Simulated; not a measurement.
# LaY4F: a trial structure relaxed, part 3 of 4

The task: take a trial cell of LaY4F to zero force and stress.

DFT PBE, scalar-relativistic, plane waves, PAW. The steps go on from the part before.

## (4) Relaxation on the finer mesh

The end of the coarse run is made exact in the group found at a tolerance of 0.06 Å and reduced to its primitive cell.

File input.yaml:

```yaml
crystal:
  lattice:
    - [0.0, 5.5086639783, 5.5086639783]
    - [5.5086639783, 0.0, 5.5086639783]
    - [5.5086639783, 5.5086639783, 0.0]
  atoms:
    - { symbol: La, position: [0.5, 0.5, 0.5] }
    - { symbol: "Y", position: [0.3599300955, 0.3599300955, 0.9202097136] }
    - { symbol: "Y", position: [0.3599300955, 0.9202097136, 0.3599300955] }
    - { symbol: "Y", position: [0.9202097136, 0.3599300955, 0.3599300955] }
    - { symbol: "Y", position: [0.3599300955, 0.3599300955, 0.3599300955] }
    - { symbol: F, position: [0.0, 0.0, 0.0] }
basis:
  ecutwfc: 420
kpoints:
  mp_grid: { grid: [6, 6, 6] }
hamiltonian:
  xc: pbe
scf:
  occupations: { method: gaussian, width: 0.1 }
output:
  forces: true
  stress: true
  eigenvalues: true
  write_density: true
  write_potential: true
  elf: true
  volumetric_format: npy
relax:
  adjacent_minimum: "off"
  f_tol: 0.01
  max_steps: 80
  cell: { stress_tol: 0.05 }
```

On the command line:

```console
dft run input.yaml --threads 1 --pin off --max-ram 2560MiB --backend cpu --events-out ev --progress --plain --runs-dir out
```

Standard output:

```text
Warning: RAYON_NUM_THREADS=1 ignored (pool sized by the plan → 1); use --threads N
Engine: dft, aarch64-unknown-linux-gnu
Pseudopotentials: kind: paw
Pseudopotential: La, paw, valence charge 11, recommended cutoff 420 eV (normal), La.paw
Pseudopotential: Y, paw, valence charge 11, recommended cutoff 420 eV (normal), Y.paw
Pseudopotential: F, paw, valence charge 7, recommended cutoff 420 eV (normal), F.paw
Functional definition: PBE
  parameter kappa = 0.804
  parameter beta = 0.06672455060314922
  exchange = pbe_x(kappa = kappa, mu = beta*pi^2/3)
  correlation = pbe_c(beta = beta)
Crystal: 6 atoms, lattice volume = 334.325 Å³
Basis set: ecut = 420 eV, 6423 PW (Γ), exchange–correlation on 108×108×108 points (8 copies of the dense FFT grid, shifted against one another)
Bands: 38, of which v1, the nominal top of the filled ones, is band 31 counted from 1 (30 counted from 0)
Symmetry: 24 space group operations
Space group: F-43m (ITA 216), of the structure as read, at distance tolerance 6.9e-5 Å
k-points: 16 of 216 (time reversal used)
Non-local potential: La, projectors of the file, l = 0: 3, l = 1: 2, l = 2: 2, l = 3: 3
Non-local potential: Y, projectors of the file, l = 0: 3, l = 1: 2, l = 2: 2, l = 3: 1
Non-local potential: F, projectors of the file, l = 0: 2, l = 1: 2, l = 2: 1
PAW form: soft (Blöchl's): semilocal exchange-correlation on the pseudo side does not see the compensation charge
PAW one-centre angular grid: La, 590 points (default); XC on 64 Gauss nodes
PAW one-centre angular grid: Y, 590 points (default); XC on 64 Gauss nodes
PAW one-centre angular grid: F, 110 points (default); XC on 64 Gauss nodes
Initial density: superposition of atomic densities (neutral atoms: chi_scale 0, normalization atom), corrected by the library's trained network
Initial wavefunctions: pseudopotential atomic-orbital guess
Functional: x = pbe(κ = 0.804, μ = 0.2195149727645171), c = pbe(β = 0.06672455060314922)
SCF iter   1: F=—  HF=-22442.895934 eV  |F-HF|=—  |Δ(HF+E_count)|=         —  Δρ=1.97e-2  dr2=6.86e0  ethr=1.77e-3  ⟨swp⟩=7.8  Hψ=2972  notcnv=0
preconditioner: auto → Resta (q_TF=auto, 2.060 Å⁻¹)  ε∞=31.7  [insulator: Δε(μ)=0.261 eV  Ē_g=1.639 eV  σ=0.100 eV  W_gap=0.93  n_scr=58 (ndim 8)  ℏωp=9.1 eV  f_vac=0.171  D(μ)=0.59/eV (n_scr^D=0)  ε∞_Penn≈31.7  vacuum switching on, ρ_ref=1.9e-4 e/Å³]
SCF iter   2: F=—  HF=-22442.155605 eV  |F-HF|=—  |Δ(HF+E_count)|=   7.40e-1  Δρ=4.73e-3  dr2=1.18e-1  ethr=1.77e-3  ⟨swp⟩=5.0  Hψ=1336  notcnv=0  defer=6
preconditioner: auto → LDOS  [metal: Δε(μ)=0.053 eV  Ē_g=1.588 eV  σ=0.100 eV  W_gap=0.29  n_scr=58 (ndim 8)  ℏωp=9.1 eV  f_vac=0.174  D(μ)=6.22/eV (n_scr^D=26)  β→1.0]
SCF iter   3: F=—  HF=-22442.147229 eV  |F-HF|=—  |Δ(HF+E_count)|=   8.38e-3  Δρ=1.49e-3  dr2=3.48e-2  ethr=1.91e-4  ⟨swp⟩=2.9  Hψ=1193  notcnv=0  defer=6
SCF iter   4: F=—  HF=-22442.149398 eV  |F-HF|=—  |Δ(HF+E_count)|=   2.17e-3  Δρ=7.58e-4  dr2=2.36e-3  ethr=5.61e-5  ⟨swp⟩=2.0  Hψ=773  notcnv=0  defer=6
SCF iter   5: F=—  HF=-22442.150211 eV  |F-HF|=—  |Δ(HF+E_count)|=   8.12e-4  Δρ=2.40e-4  dr2=3.64e-4  ethr=3.80e-6  ⟨swp⟩=2.1  Hψ=1022  notcnv=0  defer=6
SCF iter   6: F=—  HF=-22442.150485 eV  |F-HF|=—  |Δ(HF+E_count)|=   2.74e-4  Δρ=1.02e-4  dr2=3.95e-5  ethr=5.88e-7  ⟨swp⟩=2.4  Hψ=845  notcnv=0  defer=6
SCF iter   7: F=—  HF=-22442.150420 eV  |F-HF|=—  |Δ(HF+E_count)|=   6.49e-5  Δρ=4.63e-5  dr2=8.88e-6  ethr=6.38e-8  ⟨swp⟩=2.7  Hψ=1045  notcnv=0  defer=6
SCF iter   8: F=—  HF=-22442.150422 eV  |F-HF|=—  |Δ(HF+E_count)|=   1.99e-6  Δρ=6.86e-6  dr2=2.73e-7  ethr=1.43e-8  ⟨swp⟩=2.0  Hψ=885  notcnv=0  defer=6
SCF iter   9: F=-22442.150423 eV  HF=-22442.150423 eV  |F-HF|=9.53e-10  |Δ(HF+E_count)|=   2.83e-7  Δρ=2.59e-6  dr2=2.17e-8  ethr=1.61e-10  ⟨swp⟩=19.3  Hψ=5674  notcnv=0
SCF 1 converged in 9 iterations: F = -22442.150423 eV  dr2 = 2.17e-8
relax step   1: F+E_penalty+E_count = -22442.15042255 eV  Δ(F+E_penalty+E_count) = +0.000e0 eV  max|allowed force component| = 7.223e-4 eV/Å  Δτ_max = 0.0000 Å  P = +0.247 GPa  Ω = 334.325 Å³  (9 SCF iters, dr2 threshold 1.00e-7 eV, accepted)
Crystal: 6 atoms, lattice volume = 339.776 Å³
Basis set: ecut = 420 eV, 6615 PW (Γ), exchange–correlation on 108×108×108 points (8 copies of the dense FFT grid, shifted against one another)
Initial density: handed on by an earlier stage of this run
Initial wavefunctions: those handed on with the density
iter 1 solved again at ethr=1.44e-4 eV; its pass at ethr=3.10e-3 eV (dr2=8.93e-2 eV) is discarded
SCF iter   1: F=—  HF=-22442.167578 eV  |F-HF|=—  |Δ(HF+E_count)|=         —  Δρ=3.86e-3  dr2=9.05e-2  ethr=1.44e-4  ⟨swp⟩=1.0  Hψ=3015  notcnv=0
preconditioner: auto → LDOS  [metal: Δε(μ)=0.050 eV  Ē_g=1.658 eV  σ=0.100 eV  W_gap=0.28  n_scr=58 (ndim 8)  ℏωp=9.0 eV  f_vac=0.198  D(μ)=5.92/eV (n_scr^D=26)  β→1.0]
SCF iter   2: F=—  HF=-22442.162669 eV  |F-HF|=—  |Δ(HF+E_count)|=   4.91e-3  Δρ=5.30e-3  dr2=9.38e-2  ethr=1.44e-4  ⟨swp⟩=2.0  Hψ=862  notcnv=0
SCF iter   3: F=—  HF=-22442.152190 eV  |F-HF|=—  |Δ(HF+E_count)|=   1.05e-2  Δρ=6.05e-4  dr2=2.01e-3  ethr=1.44e-4  ⟨swp⟩=2.0  Hψ=865  notcnv=0
SCF iter   4: F=—  HF=-22442.152033 eV  |F-HF|=—  |Δ(HF+E_count)|=   1.57e-4  Δρ=1.32e-4  dr2=2.44e-4  ethr=3.25e-6  ⟨swp⟩=2.1  Hψ=874  notcnv=0
SCF iter   5: F=—  HF=-22442.152025 eV  |F-HF|=—  |Δ(HF+E_count)|=   7.76e-6  Δρ=7.59e-5  dr2=4.05e-5  ethr=3.93e-7  ⟨swp⟩=2.0  Hψ=979  notcnv=0
SCF iter   6: F=—  HF=-22442.151943 eV  |F-HF|=—  |Δ(HF+E_count)|=   8.24e-5  Δρ=2.68e-5  dr2=3.02e-6  ethr=6.54e-8  ⟨swp⟩=2.0  Hψ=815  notcnv=0
SCF iter   7: F=—  HF=-22442.151944 eV  |F-HF|=—  |Δ(HF+E_count)|=   1.16e-6  Δρ=5.26e-6  dr2=3.13e-7  ethr=4.88e-9  ⟨swp⟩=2.1  Hψ=994  notcnv=0
SCF iter   8: F=-22442.151944 eV  HF=-22442.151944 eV  |F-HF|=9.97e-10  |Δ(HF+E_count)|=   8.09e-8  Δρ=1.47e-6  dr2=1.20e-8  ethr=2.47e-10  ⟨swp⟩=13.9  Hψ=4950  notcnv=0
SCF 2 converged in 8 iterations: F = -22442.151944 eV  dr2 = 1.20e-8
relax step   2: F+E_penalty+E_count = -22442.15194401 eV  Δ(F+E_penalty+E_count) = -1.521e-3 eV  max|allowed force component| = 3.197e-2 eV/Å  Δτ_max = 0.0102 Å  P = -0.004 GPa  Ω = 339.776 Å³  energy of the carried Pulay correction = -1.377e-3 eV  (8 SCF iters, dr2 threshold 1.53e-7 eV, accepted)
Crystal: 6 atoms, lattice volume = 340.855 Å³
iter 1 solved again at ethr=6.09e-4 eV; its pass at ethr=3.10e-3 eV (dr2=3.77e-1 eV) is discarded
SCF iter   1: F=—  HF=-22442.188148 eV  |F-HF|=—  |Δ(HF+E_count)|=         —  Δρ=4.66e-3  dr2=3.98e-1  ethr=6.09e-4  ⟨swp⟩=1.0  Hψ=2452  notcnv=0
preconditioner: auto → LDOS  [metal: Δε(μ)=0.022 eV  Ē_g=1.581 eV  σ=0.100 eV  W_gap=0.12  n_scr=58 (ndim 8)  ℏωp=9.0 eV  f_vac=0.197  D(μ)=9.92/eV (n_scr^D=64)  β→1.0]
SCF iter   2: F=—  HF=-22442.152317 eV  |F-HF|=—  |Δ(HF+E_count)|=   3.58e-2  Δρ=2.18e-3  dr2=5.25e-2  ethr=6.09e-4  ⟨swp⟩=2.2  Hψ=883  notcnv=0
SCF iter   3: F=—  HF=-22442.150283 eV  |F-HF|=—  |Δ(HF+E_count)|=   2.03e-3  Δρ=6.58e-4  dr2=3.02e-3  ethr=8.47e-5  ⟨swp⟩=2.3  Hψ=1012  notcnv=0
SCF iter   4: F=—  HF=-22442.150254 eV  |F-HF|=—  |Δ(HF+E_count)|=   2.90e-5  Δρ=2.18e-4  dr2=2.43e-4  ethr=4.87e-6  ⟨swp⟩=2.1  Hψ=1029  notcnv=0
SCF iter   5: F=—  HF=-22442.150246 eV  |F-HF|=—  |Δ(HF+E_count)|=   7.45e-6  Δρ=4.56e-5  dr2=1.06e-5  ethr=3.93e-7  ⟨swp⟩=2.0  Hψ=1034  notcnv=0
SCF iter   6: F=—  HF=-22442.150171 eV  |F-HF|=—  |Δ(HF+E_count)|=   7.49e-5  Δρ=1.49e-5  dr2=2.69e-6  ethr=1.71e-8  ⟨swp⟩=2.1  Hψ=1045  notcnv=0
SCF iter   7: F=-22442.150171 eV  HF=-22442.150171 eV  |F-HF|=8.83e-9  |Δ(HF+E_count)|=   2.85e-8  Δρ=3.47e-6  dr2=4.98e-8  ethr=1.03e-10  ⟨swp⟩=12.6  Hψ=5582  notcnv=0
SCF 3 converged in 7 iterations: F = -22442.150171 eV  dr2 = 4.98e-8
relax step   3: F+E_penalty+E_count = -22442.15017148 eV  Δ(F+E_penalty+E_count) = +1.773e-3 eV  max|allowed force component| = 4.826e-2 eV/Å  Δτ_max = 0.0187 Å  P = -0.097 GPa  Ω = 340.855 Å³  energy of the carried Pulay correction = -1.646e-3 eV  (7 SCF iters, dr2 threshold 6.39e-8 eV, rejected (line search))
Crystal: 6 atoms, lattice volume = 339.362 Å³
iter 1 solved again at ethr=2.31e-4 eV; its pass at ethr=3.10e-3 eV (dr2=1.43e-1 eV) is discarded
SCF iter   1: F=—  HF=-22442.168400 eV  |F-HF|=—  |Δ(HF+E_count)|=         —  Δρ=3.01e-3  dr2=1.50e-1  ethr=2.31e-4  ⟨swp⟩=1.1  Hψ=2486  notcnv=0
preconditioner: auto → LDOS  [insulator: Δε(μ)=0.119 eV  Ē_g=1.580 eV  σ=0.100 eV  W_gap=0.60  n_scr=58 (ndim 8)  ℏωp=9.0 eV  f_vac=0.194  D(μ)=3.76/eV (n_scr^D=14)  ε∞_Penn≈33.5  β→1.0]
SCF iter   2: F=—  HF=-22442.173453 eV  |F-HF|=—  |Δ(HF+E_count)|=   5.05e-3  Δρ=3.63e-3  dr2=2.24e-1  ethr=2.31e-4  ⟨swp⟩=3.0  Hψ=927  notcnv=0
SCF iter   3: F=—  HF=-22442.153296 eV  |F-HF|=—  |Δ(HF+E_count)|=   2.02e-2  Δρ=8.22e-4  dr2=1.14e-2  ethr=2.31e-4  ⟨swp⟩=1.5  Hψ=730  notcnv=0
SCF iter   4: F=—  HF=-22442.153042 eV  |F-HF|=—  |Δ(HF+E_count)|=   2.55e-4  Δρ=1.83e-4  dr2=5.85e-4  ethr=1.83e-5  ⟨swp⟩=2.0  Hψ=784  notcnv=0
SCF iter   5: F=—  HF=-22442.153007 eV  |F-HF|=—  |Δ(HF+E_count)|=   3.47e-5  Δρ=7.82e-5  dr2=2.99e-5  ethr=9.43e-7  ⟨swp⟩=2.0  Hψ=853  notcnv=0
SCF iter   6: F=—  HF=-22442.153010 eV  |F-HF|=—  |Δ(HF+E_count)|=   3.51e-6  Δρ=3.20e-5  dr2=3.69e-6  ethr=4.82e-8  ⟨swp⟩=2.0  Hψ=1006  notcnv=0
SCF iter   7: F=—  HF=-22442.152913 eV  |F-HF|=—  |Δ(HF+E_count)|=   9.75e-5  Δρ=9.54e-6  dr2=1.28e-6  ethr=5.95e-9  ⟨swp⟩=2.0  Hψ=864  notcnv=0
SCF iter   8: F=—  HF=-22442.152913 eV  |F-HF|=—  |Δ(HF+E_count)|=   5.29e-8  Δρ=1.41e-6  dr2=1.20e-8  ethr=2.07e-9  ⟨swp⟩=2.0  Hψ=753  notcnv=0
SCF iter   9: F=—  HF=-22442.152913 eV  |F-HF|=—  |Δ(HF+E_count)|=   1.05e-8  Δρ=4.64e-7  dr2=3.22e-9  ethr=1.94e-11  ⟨swp⟩=2.7  Hψ=1080  notcnv=0
SCF iter  10: F=—  HF=-22442.152913 eV  |F-HF|=—  |Δ(HF+E_count)|=  6.18e-11  Δρ=9.82e-8  dr2=7.06e-11  ethr=5.19e-12  ⟨swp⟩=2.0  Hψ=788  notcnv=0
SCF iter  11: F=-22442.152913 eV  HF=-22442.152913 eV  |F-HF|=7.28e-12  |Δ(HF+E_count)|=  1.46e-11  Δρ=2.97e-8  dr2=3.30e-12  ethr=1.00e-12  ⟨swp⟩=9.4  Hψ=3449  notcnv=0
SCF 4 converged in 11 iterations: F = -22442.152913 eV  dr2 = 3.30e-12
relax step   4: F+E_penalty+E_count = -22442.15291283 eV  Δ(F+E_penalty+E_count) = -9.688e-4 eV  max|allowed force component| = 6.818e-4 eV/Å  Δτ_max = 0.0078 Å  P = -0.005 GPa  Ω = 339.362 Å³  energy of the carried Pulay correction = -1.273e-3 eV  (11 SCF iters, accepted)
Initial wavefunctions: pseudopotential atomic-orbital guess (no wavefunctions were taken with the density)
iter 1 solved again at ethr=1.09e-5 eV; its pass at ethr=3.10e-3 eV (dr2=6.75e-3 eV) is discarded
SCF iter   1: F=—  HF=-22442.154325 eV  |F-HF|=—  |Δ(HF+E_count)|=         —  Δρ=4.68e-5  dr2=1.46e-6  ethr=1.09e-5  ⟨swp⟩=4.4  Hψ=4420  notcnv=0
eigensolver tolerance schedule: the retry pair's looser diagonalisation over-reported the residual by 4637.76 of it (diagonalisation noise at an unbounded share of the residual, at the tolerance the schedule requests for it); recorded, not acted on — ethr = c·dr2/N_el stays at c = 1.0e-1
preconditioner: auto → LDOS  [metal: Δε(μ)=0.063 eV  Ē_g=1.590 eV  σ=0.100 eV  W_gap=0.34  n_scr=58 (ndim 8)  ℏωp=9.0 eV  f_vac=0.195  D(μ)=5.79/eV (n_scr^D=26)  β→1.0]
SCF iter   2: F=—  HF=-22442.154300 eV  |F-HF|=—  |Δ(HF+E_count)|=   2.55e-5  Δρ=4.19e-5  dr2=4.59e-6  ethr=2.35e-9  ⟨swp⟩=3.3  Hψ=1516  notcnv=0
SCF iter   3: F=—  HF=-22442.154299 eV  |F-HF|=—  |Δ(HF+E_count)|=   6.52e-7  Δρ=3.10e-6  dr2=3.47e-8  ethr=2.35e-9  ⟨swp⟩=2.0  Hψ=783  notcnv=0
SCF iter   4: F=—  HF=-22442.154299 eV  |F-HF|=—  |Δ(HF+E_count)|=  2.98e-10  Δρ=3.30e-7  dr2=9.01e-10  ethr=5.59e-11  ⟨swp⟩=2.1  Hψ=846  notcnv=0
SCF iter   5: F=—  HF=-22442.154299 eV  |F-HF|=—  |Δ(HF+E_count)|=  1.64e-10  Δρ=2.05e-7  dr2=6.73e-10  ethr=1.45e-12  ⟨swp⟩=2.2  Hψ=1051  notcnv=0
SCF iter   6: F=-22442.154299 eV  HF=-22442.154299 eV  |F-HF|=2.55e-11  |Δ(HF+E_count)|=  3.64e-12  Δρ=7.46e-8  dr2=3.72e-11  ethr=1.00e-12  ⟨swp⟩=7.3  Hψ=3600  notcnv=0
SCF 5 converged in 6 iterations: F = -22442.154299 eV  dr2 = 3.72e-11
relax step   5: F+E_penalty+E_count = -22442.15429905 eV  Δ(F+E_penalty+E_count) = -1.386e-3 eV  max|allowed force component| = 6.920e-4 eV/Å  Δτ_max = 0.0000 Å  P = +0.003 GPa  Ω = 339.362 Å³  stress off target by 3.01e-3 GPa  SCF on the basis re-selected at this cell (its energy is not comparable with the rows above)  (6 SCF iters)
basis re-selected at this cell: Δ(F+E_penalty+E_count) = -1.386e-3 eV, ΔP = +0.008 GPa vs the last step (what re-selecting the basis moved, of the pressure what is left beyond the Pulay correction that the steps carried, after the strain that the cell walked since its last selection, with what the two solves' SCF thresholds leave and, on support functions, any second-order correction that the steps lacked; it is no measure of the basis error at this ecutwfc). This SCF's stress stands 3.01e-3 GPa from its target on what of the cell is left free (relax.cell.stress_tol is 5.00e-2 GPa) and its largest allowed force component is 6.92e-4 eV/Å (relax.f_tol is 1.00e-2 eV/Å): within both
SCF converged after 6 iterations
Free energy (F): -22442.154299 eV
Harris-Foulkes:  -22442.154299 eV  (|F-HF|=2.55e-11)
Internal energy: -22442.125350 eV  (E = F + TS)
E sigma→0 (E₀):  -22442.139824 eV
Entropy (-TS):   -0.028949 eV (-4.825 meV/atom)
Fermi energy:    2.958758 eV
--- Per-component energies (eV) ---
  E_band       = -935.199407
  E_kinetic    = 1630.611547
  E_local      = -6025.410960  (includes V_loc(G=0)·N_el)
  E_nonlocal   = 370.154653
  E_hartree    = 2235.972642
  E_xc         = -909.912879
  E_vxc        = -1042.892933  (∫ρ·V_xc dr)
  E_paw        = -16916.965488  (= ΣΔE_a)
  E_vpaw       = -339.609187  (= ΣTr[D̂ρ^β])
  E_aug_tail   = 0.002038  (compensation charges beyond the density's cutoff)
  E_ewald      = -2826.576903
  E_smearing   = -0.028949  (= −TS)
  E_closure    = 0.000000  (closes the sum)
  Σ components = -22442.154299   (vs F -22442.154299, Δ=0.00e0)
--- Forces (eV/Å), atoms counted from 1 ---
  atom   1  La     0.00000000     0.00000000     0.00000000
  atom   2  Y     -0.00069204    -0.00069204     0.00069204
  atom   3  Y     -0.00069204     0.00069204    -0.00069204
  atom   4  Y      0.00069204    -0.00069204    -0.00069204
  atom   5  Y      0.00069204     0.00069204     0.00069204
  atom   6  F     -0.00000000    -0.00000000    -0.00000000
  max |Σ_I F_I| component: 2.25e-17 eV/Å
--- Stress (GPa, compression-positive) ---
        0.003008      -0.000000      -0.000000
       -0.000000       0.003008       0.000000
       -0.000000       0.000000       0.003008
  P = ⅓ Tr σ = 0.0030 GPa (0.030 kbar)
--- Band table (eV; the first three rows and the last of 16) ---
  k-point 0: bands = ["-40.2519", "-40.2107", "-40.2107", "-40.2107", "-28.9863", "-20.4387", "-20.4387", "-20.4387", "-20.3696", "-20.3696", "-20.2461", "-20.2461", "-20.2461", "-20.1966", "-20.1766", "-20.1766", "-20.1766", "-16.6291", "-12.6970", "-12.6970", "-12.6970", "0.5086", "1.6997", "1.6997", "1.6997", "2.1540", "2.1540", "2.5514", "2.5514", "2.5514", "2.5853", "3.2201", "3.2201", "3.2201", "4.0854", "4.0854", "4.0854", "4.6815"]
  k-point 1: bands = ["-40.2507", "-40.2119", "-40.2107", "-40.2107", "-28.9859", "-20.4462", "-20.4331", "-20.4331", "-20.3685", "-20.3685", "-20.3003", "-20.2499", "-20.2499", "-20.2461", "-20.1799", "-20.1799", "-20.0629", "-16.6291", "-12.7011", "-12.6959", "-12.6959", "0.5845", "1.6968", "1.6968", "1.7016", "2.1575", "2.1575", "2.3467", "2.6075", "2.6075", "2.6410", "3.2457", "3.2579", "3.2579", "3.9219", "3.9219", "4.1297", "4.5688"]
  k-point 2: bands = ["-40.2479", "-40.2148", "-40.2107", "-40.2107", "-28.9852", "-20.4717", "-20.4215", "-20.4215", "-20.3652", "-20.3652", "-20.3630", "-20.2600", "-20.2600", "-20.2461", "-20.1859", "-20.1859", "-19.9697", "-16.6290", "-12.7092", "-12.6935", "-12.6935", "0.7617", "1.6886", "1.6933", "1.6933", "2.1580", "2.1580", "2.1612", "2.5938", "2.7686", "2.7686", "3.1969", "3.2820", "3.2820", "3.7311", "3.7311", "4.0613", "4.2894"]
  k-point 15: bands = ["-40.2439", "-40.2188", "-40.2107", "-40.2107", "-28.9843", "-20.5331", "-20.3938", "-20.3891", "-20.3705", "-20.3705", "-20.3595", "-20.2752", "-20.2603", "-20.2561", "-20.2106", "-20.2057", "-19.8876", "-16.6290", "-12.7237", "-12.6885", "-12.6879", "1.0519", "1.6317", "1.6672", "1.7217", "1.9158", "2.1923", "2.4467", "2.5910", "2.5917", "2.7994", "2.9946", "3.1448", "3.5183", "3.5751", "3.7867", "4.1688", "4.1717"]
--- Relaxed structure (4 steps of the walk, 3 accepted, 1 SCFs on fresh bases) ---
  F+E_penalty+E_count = -22442.15429905 eV   max|allowed force component| = 6.920e-4 eV/Å   (the final SCF, on the basis selected at the relaxed cell)
  cell:  # Å, volume = 339.3618 Å³
    - [-1.2101508578127024e-34, 5.536189857950185, 5.536189857950185]
    - [5.536189857950185, 5.57306316097955e-35, 5.536189857950185]
    - [5.536189857950185, 5.536189857950185, 4.47437356638644e-34]
  atoms:
    - { symbol: La, position: [0.49999999999999994, 0.49999999999999994, 0.49999999999999994] }
    - { symbol: Y, position: [0.360053645668877, 0.360053645668877, 0.919839062993369] }
    - { symbol: Y, position: [0.360053645668877, 0.919839062993369, 0.360053645668877] }
    - { symbol: Y, position: [0.919839062993369, 0.360053645668877, 0.360053645668877] }
    - { symbol: Y, position: [0.360053645668877, 0.360053645668877, 0.360053645668877] }
    - { symbol: F, position: [1.3121175137401109e-20, 1.4433292651141202e-19, -3.9363525412203266e-20] }
```

Run time: 2.1 min. Hardware: 1 thread of Arm Neoverse V2, shared host; peak memory 0.58 GiB.

Relaxation path:

| step | E - E(step 1) (eV/cell) | largest force component (eV/Å) | pressure (GPa) | volume (Å³) |
| --- | --- | --- | --- | --- |
| 1 | 0.0000 | 0.0007 | 0.25 | 334.32 |
| 2 | -0.0015 | 0.0320 | 0.00 | 339.78 |
| 3 | 0.0003 | 0.0483 | -0.10 | 340.85 |
| 4 | -0.0025 | 0.0007 | 0.00 | 339.36 |
| 5 | -0.0039 | 0.0007 | 0.00 | 339.36 |

Step 1 is the start. Step 5 repeats the geometry before it on a plane-wave basis chosen anew for that cell, so its energy need not be comparable with the rows above. Step 3 was tried and not accepted.

Lengths and angles in the start's conventional setting:

|  | before | after | change |
| --- | --- | --- | --- |
| a (Å) | 11.017 | 11.072 | +0.5 % |
| b (Å) | 11.017 | 11.072 | +0.5 % |
| c (Å) | 11.017 | 11.072 | +0.5 % |
| volume (Å³/atom) | 55.72 | 56.56 | +1.5 % |
| shortest distance (Å) | 2.673 | 2.684 | +0.4 % |
| space group (0.01 Å) | F-43m | F-43m | same |

Forces and stress were held to the start's 24 operations: a distortion of lower symmetry was not tested.

Axes a, b and c in the maps are those of this run's conventional cell (a, b, c = 11.072, 11.072, 11.072 Å).

Density in a lattice plane of the grid's cell (edges 11.07 and 11.07 Å, at 0.000 of the third edge), which holds La and F.

Ten even steps from ' ' (0.01 e/Å³) to '@' (13.93 e/Å³):
```
::                    ......                    
                                                
                                                
                                                
                                                
                                                
                                                
                                                
....                    ::                    ..
  ..                  --@@--                  ..
....                    ::                    ..
                                                
                                                
                                                
                                                
                                                
                                                
                                                
::                    ......                    
@@--                  ..  ..                  --
```
Columns run along the first of these edges and rows up along the second, over one cell in 24 and 20 even steps from the bottom left corner. Atoms in the plane (fractional): La at (0.00, 0.50), La at (0.50, 0.00), F at (0.00, 0.00), F at (0.50, 0.50).

ELF in the same plane.

Ten even steps from ' ' (0.02) to '@' (0.80):
```
@@@@**..    ==**==--%%@@##@@%%--==**==    ..**@@
++==::      ..::::::--**%%**--::::::..      ::==
                ..::--======--::..              
          ....    ..--**##**--..    ....        
++==::    ..::..    ::==++==::    ..::..    ::==
##**--..    ....                  ....    ..--**
====--::..                              ..::--==
%%**--::::::..      ::==++==::      ..::::::--**
##@@%%--==**==    ..**@@@@@@**..    ==**==--%%@@
  ++@@==++##++    ::%%@@++@@%%::    ++##++==@@++
##@@%%--==**==    ..**@@@@@@**..    ==**==--%%@@
%%**--::::::..      ::==++==::      ..::::::--**
====--::..                              ..::--==
##**--..    ....                  ....    ..--**
++==::    ..::..    ::==++==::    ..::..    ::==
          ....    ..--**##**--..    ....        
                ..::--======--::..              
++==::      ..::::::--**%%**--::::::..      ::==
@@@@**..    ==**==--%%@@##@@%%--==**==    ..**@@
++@@%%::    ++##++==@@++  ++@@==++##++    ::%%@@
```
Columns run along the first of these edges and rows up along the second, over one cell in 24 and 20 even steps from the bottom left corner. Atoms in the plane (fractional): La at (0.00, 0.50), La at (0.50, 0.00), F at (0.00, 0.00), F at (0.50, 0.50).

Both are smooth fields of the valence electrons: close to the nuclei they are not physical.

Outside the cores ELF peaks at 0.81 in the shell around F, 0.6 Å from F; 0.72 between the atoms, 2.2 Å from Y.

(Part 3 of 4 ends here.)
